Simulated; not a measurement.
# ZrPbO3 (Pm-3m): calculation of the elastic constants from a Python script

What are the elastic constants of ZrPbO3 (Pm-3m), and is the cell stable? The task is a calculation of the elastic constants, for ZrPbO3 (Pm-3m).

Program: an electronic-structure code through its Python package. Level of theory: DFT r2SCAN, plane waves, PAW. These are calculated values, not measurements.

## 1. The structure

Symmetry: Pm-3m, No. 221, cubic system. The conventional cell has a = 4.209 Å, b = 4.209 Å, c = 4.209 Å, α = 90.00°, β = 90.00°, γ = 90.00°. Around Zr (site symmetry m-3m) lie 6 O at 2.10 Å. Pb (site symmetry m-3m) has 12 O at 2.98 Å in its first shell of neighbours. O (site symmetry 4/mmm) is surrounded by 2 Zr at 2.10 Å and 4 Pb at 2.98 Å.

No structure file is read: the coordinates are typed or built in the script.

## 2. The code

File elastic_zrpbo3.py:

```python
import warnings

import dft as az
import numpy as np


def main() -> None:
    warnings.simplefilter('ignore', az.DeckWarning)

    lattice = az.Lattice.of(
        [4.208933, 0.0, 0.0],
        [0.0, 4.208933, 0.0],
        [0.0, 0.0, 4.208933],
    )
    sites = [
        ('Zr', [0.0, 0.0, 0.0]),
        ('Pb', [0.5, 0.5, 0.5]),
        ('O', [0.5, 0.0, 0.0]),
        ('O', [0.0, 0.0, 0.5]),
        ('O', [0.0, 0.5, 0.0]),
    ]
    structure = az.Crystal(lattice=lattice)
    for symbol, position in sites:
        structure = structure.atom(symbol, position)

    job = (
        structure.calculation()
        .scf(algorithm='density_mixing', self_checks='high')
        .pseudopotentials('paw')
        .functional('r2scan')
        .occupations('Fixed')
        .kpoints(6, 6, 6)
    )
    result = job.elastic('relaxed-ion').run()
    elastic = result.elastic

    print(np.array2string(np.round(elastic.c_gpa, 1) + 0.0, suppress_small=True))
    print('Voigt stress of the unstrained cell (GPa, tension positive):', np.round(elastic.sigma0_gpa, 3) + 0.0)
    print('smallest eigenvalue of C:', round(elastic.stability.min_eigenvalue_gpa, 1), 'GPa; tensor positive definite:', elastic.stability.min_eigenvalue_gpa > 0)
    if elastic.stability.min_eigenvalue_gpa > 0:
        m = elastic.moduli
        print(f'K = {m.k_hill_gpa:.1f}, G = {m.g_hill_gpa:.1f}, E = {m.youngs_gpa:.1f} GPa, Poisson ratio {m.poisson:.3f}, K/G = {m.k_hill_gpa / m.g_hill_gpa:.2f}')


if __name__ == '__main__':
    main()
```

## 3. The calls as engine input

The engine receives this input:

```yaml
crystal:
  lattice:
    - [4.208933, 0.0, 0.0]
    - [0.0, 4.208933, 0.0]
    - [0.0, 0.0, 4.208933]
  atoms:
    - { symbol: Zr, position: [0.0, 0.0, 0.0] }
    - { symbol: Pb, position: [0.5, 0.5, 0.5] }
    - { symbol: O, position: [0.5, 0.0, 0.0] }
    - { symbol: O, position: [0.0, 0.0, 0.5] }
    - { symbol: O, position: [0.0, 0.5, 0.0] }
kpoints:
  mp_grid:
    grid: [6, 6, 6]
hamiltonian:
  xc: r2scan
  pseudopotentials:
    kind: paw
scf:
  algorithm: density_mixing
  self_checks: high
  occupations:
    method: fixed
elastic:
  mode: relaxed_ion
```

## 4. Launch

Run with:

```bash
$ python elastic_zrpbo3.py
```

Log:

```text
[[275.2  81.   81.    0.    0.    0. ]
 [ 81.  275.2  81.    0.    0.    0. ]
 [ 81.   81.  275.2   0.    0.    0. ]
 [  0.    0.    0.   67.4   0.    0. ]
 [  0.    0.    0.    0.   67.4   0. ]
 [  0.    0.    0.    0.    0.   67.4]]
Voigt stress of the unstrained cell (GPa, tension positive): [5.588 5.588 5.588 0.    0.    0.   ]
smallest eigenvalue of C: 67.4 GPa; tensor positive definite: True
K = 145.7, G = 78.0, E = 198.7 GPa, Poisson ratio 0.273, K/G = 1.87
```

It took 50 s on 1 thread of Intel Xeon 6975P-C (Granite Rapids), shared host; peak memory 0.69 GiB.

## 5. What the engine kept of the run

The report of the run holds:

```csv
item,value
SCF cycles in all,72
k-points solved,20
plane waves,1863
bands,27
valence electrons,44
free energy (eV),-17827.05646
Fermi level (eV),8.807
"lowest empty less highest filled level on the mesh, by band count (eV)",2.733
pressure (GPa; positive when compressed),-5.59
```

## 6. Elastic constants

C in GPa, Voigt order xx yy zz yz xz xy:

```
275.2  81.0  81.0   0.0   0.0   0.0
 81.0 275.2  81.0   0.0   0.0   0.0
 81.0  81.0 275.2   0.0   0.0   0.0
  0.0   0.0   0.0  67.4   0.0   0.0
  0.0   0.0   0.0   0.0  67.4   0.0
  0.0   0.0   0.0   0.0   0.0  67.4
```

Its eigenvalues (GPa): 67.4, 67.4, 67.4, 194.2, 194.2, 437.2.

## 7. Results

```
             quantity                                value
          free energy  -17827.0565 eV (-3565.4113 eV/atom)
      gap on the mesh                              2.73 eV
             pressure                            -5.59 GPa
        largest force                           0.000 eV/Å
  bulk modulus (Hill)                            145.7 GPa
 shear modulus (Hill)                             78.0 GPa
least eigenvalue of C                             67.4 GPa
```

C is positive definite: mechanically stable against homogeneous strain. The ratio K/G is 1.87, on the ductile side of Pugh's 1.75. The unstrained cell carries a stress of up to 5.6 GPa, so these aren't the constants at zero pressure. On the mesh the gap is 2.73 eV; the true edges may lie between its points. No spin-orbit coupling was included, so the levels of the heavy atoms aren't split. The pressure of -5.6 GPa means that the cell would shrink if relaxed at this level. Reading the output:
- The run is spin-unpolarised.
- A positive definite tensor excludes instabilities under uniform strain alone; phonons elsewhere in the zone can still be imaginary.
- Spin-orbit coupling, which matters for elements this heavy, is left out.
- At these settings the cell as given stands under about -6 GPa, so it isn't at this functional's equilibrium volume.
- The structure comes from a database of computed cells and needn't be a stable or known phase.
- The constants belong to the cell that was strained; where it wasn't relaxed first it may be under stress.
